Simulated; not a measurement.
# HfH2: further runs on a relaxed guess, part 3 of 3

This session takes a relaxed cell of HfH2 and sets out to compute bands, density of states and charges, tighten the relaxation, compute its phonons and see how the gap depends on the functional.

DFT PBE, scalar-relativistic, plane waves, PAW.

**5. Phonons at the zone centre**

input.yaml

```yaml
crystal:
  lattice:
    - [-1.7405907948, 1.7405907948, 2.170701212]
    - [1.7405907948, -1.7405907948, 2.170701212]
    - [1.7405907948, 1.7405907948, -2.170701212]
  atoms:
    - { symbol: Hf, position: [0.0, 0.0, 0.0] }
    - { symbol: H, position: [0.75, 0.25, 0.5] }
    - { symbol: H, position: [0.25, 0.75, 0.5] }
basis:
  ecutwfc: 420
kpoints:
  mp_grid: { grid: [18, 18, 18] }
hamiltonian:
  xc: pbe
scf:
  occupations: { method: fermi_dirac, width: 0.15 }
output:
  eigenvalues: true
phonons:
  method: dfpt
  eigenvectors: true
```

The run is started by

```console
$ dft run input.yaml --threads 1 --pin off --max-ram 2560MiB --backend cpu --events-out ev --progress --plain --runs-dir out
```

Output:

```text
Warning: RAYON_NUM_THREADS=1 ignored (pool sized by the plan → 1); use --threads N
zone centre: on kpoints.mp_grid the ground state, and the responses unless they are solved on pairs of k-points, stand on 865 of the mesh's 5832 k-points, reduced under 4 symmetry operations, with k and −k counted as one. Each operation leaves every solved displacement unchanged or reverses it
Engine: dft, x86_64-unknown-linux-gnu
Pseudopotentials: kind: paw
Pseudopotential: Hf, paw, valence charge 26, recommended cutoff 420 eV (normal), Hf.paw
Pseudopotential: H, paw, valence charge 1, recommended cutoff 420 eV (normal), H.paw
Functional definition: PBE
  parameter kappa = 0.804
  parameter beta = 0.06672455060314922
  exchange = pbe_x(kappa = kappa, mu = beta*pi^2/3)
  correlation = pbe_c(beta = beta)
Crystal: 3 atoms, lattice volume = 26.306 Å³
Basis set: ecut = 420 eV, 519 PW (Γ), exchange–correlation on 48×48×48 points (8 copies of the dense FFT grid, shifted against one another)
Bands: 18, of which v1, the nominal top of the filled ones, is band 14 counted from 1 (13 counted from 0)
Symmetry: 16 space group operations
k-points: 865 of 5832 (irreducible under 4 space group operations, time reversal used)
Non-local potential: Hf, projectors of the file, l = 0: 3, l = 1: 2, l = 2: 2, l = 3: 3
Non-local potential: H, projectors of the file, l = 0: 2, l = 1: 1
PAW form: soft (Blöchl's): semilocal exchange-correlation on the pseudo side does not see the compensation charge
PAW one-centre angular grid: Hf, 590 points (default); XC on 64 Gauss nodes
PAW one-centre angular grid: H, 110 points (default); XC on 64 Gauss nodes
Initial density: superposition of atomic densities (neutral atoms: chi_scale 0, normalization atom), corrected by the library's trained network
Initial wavefunctions: pseudopotential atomic-orbital guess
Functional: x = pbe(κ = 0.804, μ = 0.2195149727645171), c = pbe(β = 0.06672455060314922)
SCF iter   1: F=—  HF=-15754.544437 eV  |F-HF|=—  |Δ(HF+E_count)|=         —  Δρ=1.19e-3  dr2=1.41e-4  ethr=1.77e-3  ⟨swp⟩=4.4  Hψ=63017  notcnv=0
preconditioner: auto → Kerker (q_TF=auto, 2.757 Å⁻¹)  [metal: Δε(μ)=0.033 eV  Ē_g=18.618 eV  σ=0.150 eV  W_gap=0.06  n_scr=12 (ndim 8)  ℏωp=36.9 eV  f_vac=0.000  D(μ)=0.63/eV (n_scr^D=0)]
SCF iter   2: F=—  HF=-15754.544964 eV  |F-HF|=—  |Δ(HF+E_count)|=   5.26e-4  Δρ=6.83e-4  dr2=4.91e-5  ethr=5.05e-7  ⟨swp⟩=2.7  Hψ=36100  notcnv=0
SCF iter   3: F=—  HF=-15754.545163 eV  |F-HF|=—  |Δ(HF+E_count)|=   2.00e-4  Δρ=1.70e-4  dr2=4.99e-6  ethr=1.75e-7  ⟨swp⟩=2.0  Hψ=26628  notcnv=0
SCF iter   4: F=—  HF=-15754.545157 eV  |F-HF|=—  |Δ(HF+E_count)|=   5.79e-6  Δρ=6.73e-5  dr2=8.11e-7  ethr=1.78e-8  ⟨swp⟩=2.0  Hψ=27757  notcnv=0
SCF iter   5: F=—  HF=-15754.545158 eV  |F-HF|=—  |Δ(HF+E_count)|=   4.58e-7  Δρ=3.17e-5  dr2=1.87e-7  ethr=2.90e-9  ⟨swp⟩=2.0  Hψ=22129  notcnv=0
SCF iter   6: F=—  HF=-15754.545158 eV  |F-HF|=—  |Δ(HF+E_count)|=   2.99e-7  Δρ=5.10e-6  dr2=5.16e-9  ethr=6.70e-10  ⟨swp⟩=1.9  Hψ=18212  notcnv=0
SCF iter   7: F=—  HF=-15754.545158 eV  |F-HF|=—  |Δ(HF+E_count)|=   1.22e-9  Δρ=7.91e-7  dr2=1.42e-10  ethr=1.84e-11  ⟨swp⟩=2.6  Hψ=27473  notcnv=0
SCF iter   8: F=—  HF=-15754.545158 eV  |F-HF|=—  |Δ(HF+E_count)|=  2.18e-11  Δρ=2.17e-7  dr2=1.22e-11  ethr=1.00e-12  ⟨swp⟩=1.2  Hψ=15916  notcnv=0
SCF iter   9: F=-15754.545158 eV  HF=-15754.545158 eV  |F-HF|=0.00e0  |Δ(HF+E_count)|=  3.64e-12  Δρ=7.59e-8  dr2=1.46e-12  ethr=1.00e-12  ⟨swp⟩=5.4  Hψ=69933  notcnv=0
SCF 1 converged in 9 iterations: F = -15754.545158 eV  dr2 = 1.46e-12
DFPT response loops at Γ: preconditioner auto → Kerker (q_TF=auto, 2.757 Å⁻¹) (partly filled bands, converged f_vac=0.000); β = 1.00, the filter's whole step (`scf.mixing.beta` (0.50) is not read by the response loops under this deck's `scf.mixing.preconditioner`; to damp them name `kerker` or `kerker_dos`, under which they read `scf.mixing.beta`, and type it under 1.00, their step now; both keys bind the ground state too); Broyden in place of MSR1
SCF converged after 9 iterations
Free energy (F): -15754.545158 eV
Harris-Foulkes:  -15754.545158 eV  (|F-HF|=0.00e0)
Internal energy: -15754.496711 eV  (E = F + TS)
E sigma→0 (E₀):  -15754.520935 eV
Entropy (-TS):   -0.048447 eV (-16.149 meV/atom)
Fermi energy:    18.374738 eV
--- Per-component energies (eV) ---
  E_band       = -2.772829
  E_kinetic    = 452.571539
  E_local      = -5345.042394  (includes V_loc(G=0)·N_el)
  E_nonlocal   = -1241.799441
  E_hartree    = 2499.113151
  E_xc         = -318.901737
  E_vxc        = -290.904445  (∫ρ·V_xc dr)
  E_paw        = -6927.659617  (= ΣΔE_a)
  E_vpaw       = 1424.178030  (= ΣTr[D̂ρ^β])
  E_aug_tail   = -0.002521  (compensation charges beyond the density's cutoff)
  E_ewald      = -4872.775692
  E_smearing   = -0.048447  (= −TS)
  E_closure    = -0.000000  (closes the sum)
  Σ components = -15754.545158   (vs F -15754.545158, Δ=0.00e0)
--- Band table (eV; the first three rows and the last of 865) ---
  k-point 0: bands = ["-44.1426", "-12.6245", "-12.6245", "-12.5746", "5.7984", "5.9058", "5.9058", "5.9137", "5.9380", "5.9380", "5.9652", "7.0415", "17.0574", "17.8868", "17.8868", "18.7377", "20.1703", "21.5428"]
  k-point 1: bands = ["-44.1413", "-12.6429", "-12.6275", "-12.5811", "5.8011", "5.9051", "5.9066", "5.9141", "5.9366", "5.9370", "5.9638", "7.1486", "16.2333", "17.9777", "18.7868", "18.8236", "20.0654", "21.4556"]
  k-point 2: bands = ["-44.1378", "-12.6952", "-12.6362", "-12.5997", "5.8092", "5.9038", "5.9089", "5.9152", "5.9329", "5.9342", "5.9599", "7.4639", "15.2164", "18.2485", "18.9357", "19.6493", "20.1756", "21.3704"]
  k-point 864: bands = ["-44.0877", "-13.1120", "-12.8888", "-12.8888", "5.8908", "5.8990", "5.9018", "5.9018", "5.9212", "5.9450", "5.9450", "10.5744", "13.9772", "14.5592", "22.9155", "23.0363", "23.0363", "23.8947"]
--- Phonons (Γ-DFPT): 4 representative perturbations + reference, on 865 of 5832 k-points (Σ response iterations 12) ---
  k mesh reduced under 4 symmetry operations, with k and −k counted as one. Each operation leaves every solved displacement unchanged or reverses it
  ASR residual: 6.926e-4 → 0.000e0 eV/Å²; symmetrization residual: 6.135e-8 eV/Å²
  ASR residual per site (eV/Å²): 6.93e-4 7.30e-6 7.30e-6
  Γ frequencies (cm⁻¹): 0.00 0.00 0.00 1025.36 1025.36 1106.12 1213.41 1213.41 1340.97
  non-analytic LO–TO correction: not included (Born effective charges unavailable; polar crystals: no LO–TO splitting at Γ)
```

It took 2.9 min on 1 thread of Intel Xeon Platinum 8259CL at 2.50GHz (Skylake/Cascade Lake), shared host; peak memory 1.5 GiB.

The optical modes at Γ, the three translations left out (i: imaginary):

| cm⁻¹ | THz | modes |
| --- | --- | --- |
| 1025 | 30.74 | 2 |
| 1106 | 33.16 | 1 |
| 1213 | 36.38 | 2 |
| 1341 | 40.20 | 1 |

Displacements in the lowest optical mode (1025 cm⁻¹), eigenvector over the root of the mass, scaled so that the longest move is 1. It is one member of a degenerate level, so its direction within the level is arbitrary.

| atom | x | y | z |
| --- | --- | --- | --- |
| Hf1 | 0.00 | -0.01 | 0.00 |
| H2 | 0.00 | 1.00 | 0.00 |
| H3 | 0.00 | 1.00 | 0.00 |

Displacements in the highest mode (1341 cm⁻¹), eigenvector over the root of the mass, scaled so that the longest move is 1.

| atom | x | y | z |
| --- | --- | --- | --- |
| Hf1 | 0.00 | 0.00 | 0.00 |
| H2 | 0.00 | 0.00 | 1.00 |
| H3 | 0.00 | 0.00 | -1.00 |

**6. The same geometry with r2SCAN**

input.yaml

```yaml
crystal:
  lattice:
    - [-1.746887792, 1.746887792, 2.1509217333]
    - [1.746887792, -1.746887792, 2.1509217333]
    - [1.746887792, 1.746887792, -2.1509217333]
  atoms:
    - { symbol: Hf, position: [0.0, 0.0, 0.0] }
    - { symbol: H, position: [0.75, 0.25, 0.5] }
    - { symbol: H, position: [0.25, 0.75, 0.5] }
basis:
  ecutwfc: 500
kpoints:
  mp_grid: { grid: [18, 18, 18] }
  band_path:
    path:
      - [[0.0, 0.0, 0.0], [0.0, 0.0, 0.5], [0.25, 0.25, 0.25], [0.0, 0.5, 0.0], [0.0, 0.0, 0.0], [0.5, 0.5, -0.5], [0.41490006, 0.58509994, -0.41490006]]
      - [[-0.41490006, 0.41490006, 0.41490006], [0.0, 0.0, 0.0]]
      - [[0.0, 0.0, 0.5], [-0.32980012, 0.32980012, 0.5]]
      - [[0.5, 0.5, -0.32980012], [0.5, 0.5, -0.5]]
    npoints: 14
hamiltonian:
  xc: r2scan
scf:
  occupations: { method: gaussian, width: 0.1 }
  n_extra_bands: 7
output:
  forces: true
  stress: true
  eigenvalues: true
  populations: true
  dos: { projected: true, de: 0.02, nscf_kmesh: { grid: [22, 22, 22] } }
  bader: true
```

The run is started by

```console
$ dft run input.yaml --threads 1 --pin off --max-ram 2560MiB --backend cpu --events-out ev --progress --plain --runs-dir out
```

Output:

```text
Warning: RAYON_NUM_THREADS=1 ignored (pool sized by the plan → 1); use --threads N
scf.n_extra_bands = 7 over 14 filled bands (N_el = 28.0): the run solves 21 bands
Engine: dft, x86_64-unknown-linux-gnu
Pseudopotentials: kind: paw
Pseudopotential: Hf, paw, valence charge 26, recommended cutoff 500 eV (meta_gga), Hf.paw
Pseudopotential: H, paw, valence charge 1, recommended cutoff 500 eV (meta_gga), H.paw
Functional definition: r2SCAN
  parameter k0 = 0.174
  parameter k1 = 0.065
  parameter a1 = 4.9479
  exchange = r2scan_x(k0 = k0, k1 = k1, a1 = a1)
  correlation = r2scan_c
Crystal: 3 atoms, lattice volume = 26.255 Å³
Basis set: ecut = 500 eV, 643 PW (Γ), exchange–correlation on 96×96×96 points (64 copies of the dense FFT grid, shifted against one another)
Bands: 21, of which v1, the nominal top of the filled ones, is band 14 counted from 1 (13 counted from 0)
Symmetry: 16 space group operations
Space group: I4/mmm (ITA 139), of the structure as read, at distance tolerance 3.0e-5 Å
k-points: 480 of 5832
Non-local potential: Hf, projectors of the file, l = 0: 3, l = 1: 2, l = 2: 2, l = 3: 3
Non-local potential: H, projectors of the file, l = 0: 2, l = 1: 1
PAW form: soft (Blöchl's): semilocal exchange-correlation on the pseudo side does not see the compensation charge
PAW frozen core: Hf, regenerated for the run's functional (the file was generated under x = pbe(κ = 0.804, μ = 0.2195149727645171), c = pbe(β = 0.06672455060314922))
PAW one-centre angular grid: Hf, 974 points (default); XC on 160 Gauss nodes
PAW one-centre angular grid: H, 302 points (default); XC on 160 Gauss nodes
Initial density: superposition of atomic densities (neutral atoms: chi_scale 0, normalization atom), corrected by the library's trained network
Initial wavefunctions: pseudopotential atomic-orbital guess
Functional: x = r2scan, c = r2scan; τ floored in thin density (d = 2e-4 eV/Å³)
SCF iter   1: F=—  HF=-15766.533771 eV  |F-HF|=—  |Δ(HF+E_count)|=         —  Δρ=6.84e-3  dr2=7.64e-3  dr2_τ=3.77e-2  ethr=1.77e-3  ⟨swp⟩=5.1  Hψ=42046  notcnv=0  defer=130
preconditioner: auto → Kerker (q_TF=auto, 2.758 Å⁻¹)  [metal: Δε(μ)=0.004 eV  Ē_g=22.410 eV  σ=0.100 eV  W_gap=0.02  n_scr=12 (ndim 8)  ℏωp=37.0 eV  f_vac=0.000  D(μ)=0.49/eV (n_scr^D=0)]
SCF iter   2: F=—  HF=-15766.550849 eV  |F-HF|=—  |Δ(HF+E_count)|=   1.71e-2  Δρ=3.86e-3  dr2=2.44e-3  dr2_τ=8.26e-4  ethr=2.73e-5  ⟨swp⟩=2.0  Hψ=23112  notcnv=0  defer=894
SCF iter   3: F=—  HF=-15766.550629 eV  |F-HF|=—  |Δ(HF+E_count)|=   2.20e-4  Δρ=2.96e-3  dr2=1.39e-3  dr2_τ=9.10e-5  ethr=8.72e-6  ⟨swp⟩=2.4  Hψ=15860  notcnv=0  defer=894
SCF iter   4: F=—  HF=-15766.551098 eV  |F-HF|=—  |Δ(HF+E_count)|=   4.69e-4  Δρ=1.20e-3  dr2=2.07e-4  dr2_τ=1.11e-5  ethr=4.95e-6  ⟨swp⟩=2.0  Hψ=15919  notcnv=0  defer=894
SCF iter   5: F=—  HF=-15766.551161 eV  |F-HF|=—  |Δ(HF+E_count)|=   6.33e-5  Δρ=2.71e-4  dr2=1.01e-5  dr2_τ=7.23e-7  ethr=7.40e-7  ⟨swp⟩=2.0  Hψ=10712  notcnv=0  defer=894
SCF iter   6: F=—  HF=-15766.551164 eV  |F-HF|=—  |Δ(HF+E_count)|=   2.36e-6  Δρ=4.35e-5  dr2=4.16e-7  dr2_τ=2.56e-8  ethr=3.62e-8  ⟨swp⟩=2.0  Hψ=15378  notcnv=0  defer=894
SCF iter   7: F=-15766.551164 eV  HF=-15766.551164 eV  |F-HF|=8.73e-11  |Δ(HF+E_count)|=   2.92e-9  Δρ=9.79e-6  dr2=3.00e-8  dr2_τ=4.77e-10  ethr=3.57e-10  ⟨swp⟩=8.6  Hψ=46445  notcnv=0
SCF 1 converged in 7 iterations: F = -15766.551164 eV  dr2 = 3.00e-8
NSCF: frozen V_eff on 130 k-points
NSCF: frozen V_eff on 834 k-points
SCF converged after 7 iterations
Free energy (F): -15766.551164 eV
Harris-Foulkes:  -15766.551164 eV  (|F-HF|=8.73e-11)
Internal energy: -15766.548723 eV  (E = F + TS)
E sigma→0 (E₀):  -15766.549943 eV
Entropy (-TS):   -0.002440 eV (-0.813 meV/atom)
Fermi energy:    18.450658 eV
--- Per-component energies (eV) ---
  E_band       = -18.793221
  E_kinetic    = 453.142960
  E_local      = -5342.124580  (includes V_loc(G=0)·N_el)
  E_nonlocal   = -1246.162612
  E_hartree    = 2499.123391
  E_xc         = -302.409381
  E_vxc        = -320.105591  (∫ρ·V_xc dr)
  E_paw        = -6952.135908  (= ΣΔE_a)
  E_vpaw       = 1422.521041  (= ΣTr[D̂ρ^β])
  E_aug_tail   = -0.000982  (compensation charges beyond the density's cutoff)
  E_vtau       = 15.687966  (kinetic-family band-sum trace: ∫τ·v_τ [+ j·A + Jᵃ·Aᵃ] dr)
  E_ewald      = -4876.303134
  E_core_change = 0.321522  (= ΣΔE_core)
  E_smearing   = -0.002440  (= −TS)
  E_closure    = 0.000000  (closes the sum)
  Σ components = -15766.551164   (vs F -15766.551164, Δ=0.00e0)
--- Forces (eV/Å), atoms counted from 1 ---
  atom   1  Hf     0.00000000     0.00000000     0.00000000
  atom   2  H      0.00000000     0.00000000     0.00000000
  atom   3  H      0.00000000     0.00000000     0.00000000
  max |Σ_I F_I| component: 2.17e-19 eV/Å
--- Stress (GPa, compression-positive) ---
       -2.728761      -0.000000      -0.000000
       -0.000000      -2.728761      -0.000000
        0.000000       0.000000      -1.796841
  P = ⅓ Tr σ = -2.4181 GPa (-24.181 kbar)
--- Band table (eV; the first three rows and the last of 480) ---
  k-point 0: bands = ["-45.9554", "-13.7716", "-13.7716", "-13.7202", "5.5139", "5.6254", "5.6254", "5.6368", "5.6641", "5.6641", "5.6903", "6.4808", "16.8722", "17.9720", "17.9720", "19.0847", "20.2602", "21.8392", "30.2449", "30.6442", "30.6442"]
  k-point 1: bands = ["-45.9541", "-13.7908", "-13.7744", "-13.7269", "5.5169", "5.6243", "5.6262", "5.6372", "5.6628", "5.6632", "5.6888", "6.5912", "16.0920", "18.0670", "18.8685", "19.1311", "20.1542", "21.7369", "29.4913", "30.7549", "31.8179"]
  k-point 2: bands = ["-45.9503", "-13.8453", "-13.7824", "-13.7462", "5.5255", "5.6224", "5.6285", "5.6381", "5.6589", "5.6605", "5.6847", "6.9152", "15.0550", "18.3504", "19.2723", "19.7315", "20.2509", "21.6186", "28.9624", "31.0392", "33.3993"]
  k-point 479: bands = ["-45.8948", "-14.2753", "-14.0525", "-14.0525", "5.6076", "5.6203", "5.6266", "5.6266", "5.6475", "5.6679", "5.6679", "10.1641", "13.7077", "14.4989", "23.1436", "23.2813", "23.2813", "24.0720", "24.0720", "27.1387", "30.8159"]
--- Löwdin populations: 3 sites ---
  site symbol       q [e]
     0     Hf     25.6528
     1      H      1.1461
     2      H      1.1461
  spilling = 0.001964 (of n_electrons = 28.000000)
--- Bader charges: 3 sites ---
  site symbol  charge [e]  shift [e]
     0     Hf      1.6038     0.0002
     1      H     -0.8019     0.0001
     2      H     -0.8019     0.0001
  estimated error of the sums over rays = 4.4e-4 e
```

Run time: 71 s. Hardware: 1 thread of Intel Xeon Platinum 8259CL at 2.50GHz (Skylake/Cascade Lake), shared host; peak memory 0.73 GiB.

By site:

| atom | Löwdin electrons | Bader charge (e) | Bader volume (Å³) |
| --- | --- | --- | --- |
| Hf1 | 25.65 | +1.60 | 13.9 |
| H2 | 1.15 | -0.80 | 6.2 |
| H3 | 1.15 | -0.80 | 6.2 |

bands.tsv at the labelled points (eV, zero at the Fermi level; the bands nearest the Fermi level):

```tsv
point	band 12	band 13	band 14	band 15	band 16	band 17	band 18
Γ	-11.97	-1.58	-0.48	-0.48	0.63	1.81	3.39
X	-7.06	-6.42	-4.39	4.08	4.26	5.49	6.73
P	-6.81	-6.81	-2.66	1.54	4.12	4.95	6.39
N	-8.93	-5.78	-0.94	0.82	3.93	4.55	5.03
Γ	-11.97	-1.58	-0.48	-0.48	0.63	1.81	3.39
M	-8.29	-4.74	-3.95	4.69	4.83	4.83	5.62
S	-8.10	-5.07	-3.53	2.89	3.97	4.31	5.71
S0	-8.10	-5.07	-3.53	2.89	3.97	4.31	5.71
Γ	-11.97	-1.58	-0.48	-0.48	0.63	1.81	3.39
X	-7.06	-6.42	-4.39	4.08	4.26	5.49	6.73
R	-7.85	-5.40	-3.21	1.24	5.00	5.40	5.54
G	-7.85	-5.40	-3.21	1.24	5.00	5.40	5.54
M	-8.29	-4.74	-3.95	4.69	4.83	4.83	5.62
```

Counts of states by energy window (eV from the Fermi level), total and by projection:

| from | to | total | Hf 6s | Hf 5d | H 1s |
| --- | --- | --- | --- | --- | --- |
| -8 | -7 | 0.73 | 0.04 | 0.29 | 0.37 |
| -7 | -6 | 1.23 | 0.02 | 0.47 | 0.69 |
| -6 | -5 | 0.65 | 0.01 | 0.24 | 0.38 |
| -5 | -4 | 0.12 | 0.00 | 0.06 | 0.06 |
| -4 | -3 | 0.26 | 0.01 | 0.21 | 0.03 |
| -3 | -2 | 0.59 | 0.01 | 0.54 | 0.02 |
| -2 | -1 | 0.59 | 0.01 | 0.54 | 0.01 |
| -1 | 0 | 0.59 | 0.01 | 0.56 | 0.00 |
| 0 | 1 | 0.85 | 0.02 | 0.80 | 0.01 |
| 1 | 2 | 1.13 | 0.04 | 1.03 | 0.03 |
| 2 | 3 | 0.94 | 0.02 | 0.83 | 0.04 |
| 3 | 4 | 1.52 | 0.11 | 1.27 | 0.06 |
| 4 | 5 | 1.31 | 0.17 | 0.94 | 0.10 |
| 5 | 6 | 0.87 | 0.15 | 0.44 | 0.13 |

A further 23 or so states lie below the table's range.

**7. Variant: ecutwfc 350 eV, mp_grid.shift [0.5, 0.5, 0.5], xc pbe**

input.yaml

```yaml
crystal:
  lattice:
    - [-1.746887792, 1.746887792, 2.1509217333]
    - [1.746887792, -1.746887792, 2.1509217333]
    - [1.746887792, 1.746887792, -2.1509217333]
  atoms:
    - { symbol: Hf, position: [0.0, 0.0, 0.0] }
    - { symbol: H, position: [0.75, 0.25, 0.5] }
    - { symbol: H, position: [0.25, 0.75, 0.5] }
basis:
  ecutwfc: "350 eV"
kpoints:
  mp_grid: { grid: [18, 18, 18], shift: [0.5, 0.5, 0.5] }
hamiltonian:
  xc: pbe
scf:
  occupations: { method: gaussian, width: 0.1 }
output:
  forces: true
  eigenvalues: true
  stress: true
```

The run is started by

```console
$ dft run input.yaml --threads 1 --pin off --max-ram 2560MiB --backend cpu --events-out ev --progress --plain --runs-dir out
```

Output, shortened:

```text
Warning: basis.ecutwfc = 350 eV is below the records' recommended 420 eV, and the density's cutoff is lower with it unless basis.ecutrho_ratio is high enough to keep the records' density cutoff: compare with a run at a higher cutoff
Warning: RAYON_NUM_THREADS=1 ignored (pool sized by the plan → 1); use --threads N
[...]
Pseudopotentials: kind: paw
Pseudopotential: Hf, paw, valence charge 26, recommended cutoff 420 eV (normal), Hf.paw
Pseudopotential: H, paw, valence charge 1, recommended cutoff 420 eV (normal), H.paw
Functional definition: PBE
[...]
  atom   1  Hf     0.00000000     0.00000000    -0.00000000
  atom   2  H      0.00000000     0.00000000     0.00000000
  atom   3  H      0.00000000     0.00000000     0.00000000
[...]
--- Stress (GPa, compression-positive) ---
       -0.061746       0.000000       0.000000
        0.000000      -0.061746       0.000000
       -0.000000       0.000000       0.049779
  P = ⅓ Tr σ = -0.0246 GPa (-0.246 kbar)
--- Band table (eV; the first three rows and the last of 475) ---
  k-point 0: bands = ["-44.1009", "-12.6068", "-12.5892", "-12.5387", "5.8235", "5.9251", "5.9267", "5.9350", "5.9559", "5.9563", "5.9860", "7.2068", "16.1832", "18.0240", "18.5249", "19.4197", "20.0422", "21.4816"]
[...]
```

Run time: 8.3 s. Hardware: 1 thread of Intel Xeon Platinum 8259CL at 2.50GHz (Skylake/Cascade Lake), shared host; peak memory 0.47 GiB.

| run | ending | energy change | pressure (GPa) | gap (eV) | force (eV/Å) | cycles | time |
| --- | --- | --- | --- | --- | --- | --- | --- |
| step 6 | converged | - | -2.4 | 0.00 | 0.00 | 7 | 71 s |
| variant | converged | not comparable | 0.0 | 0.00 | 0.00 | 6 | 8.3 s |

After a change of functional the difference of the totals has no physical meaning; the pressure goes from -2.4 to 0.0 GPa. The cutoff and k-point mesh changed too. The cutoff is under what these potentials recommend, as the log warns, so basis error is mixed in.

**8. Comparison of the levels of theory**

| level | gap (eV) | pressure (GPa) | CPU time | against the first |
| --- | --- | --- | --- | --- |
| PBE | 0.00 | 0.0 | 51 s | × 1 |
| r2SCAN | 0.00 | -2.4 | 71 s | × 1.4 |

All at the geometry relaxed with the first.

**9. What came out**

The summary covers parts 1 to 3.

| quantity | value |
| --- | --- |
| gap | none (metal) |
| states at the Fermi level | 0.47 per eV per cell |
| Bader charges | Hf +1.50, H -0.75 e |
| optical modes at Γ | 1025 to 1341 cm⁻¹ |
| gap (r2SCAN) | none (metal) |
| states at the Fermi level (r2SCAN) | 0.43 per eV per cell |
| Bader charges (r2SCAN) | Hf +1.60, H -0.80 e |

It comes out metallic. Of the projected weight within 0.25 eV of the Fermi level, the largest part is Hf 5d (98 %). Charge transfer between the atoms is strong (Bader charges up to 1.5 e). No zone-centre mode is imaginary. That tests stability at Γ alone. All levels find a metal. At this fixed cell r2SCAN gives -2.4 GPa, so it would relax to a smaller volume. These runs have no spin-orbit coupling; with Hf it would split and shift bands. In a metal such response values depend on mesh and smearing, which were not converged here.
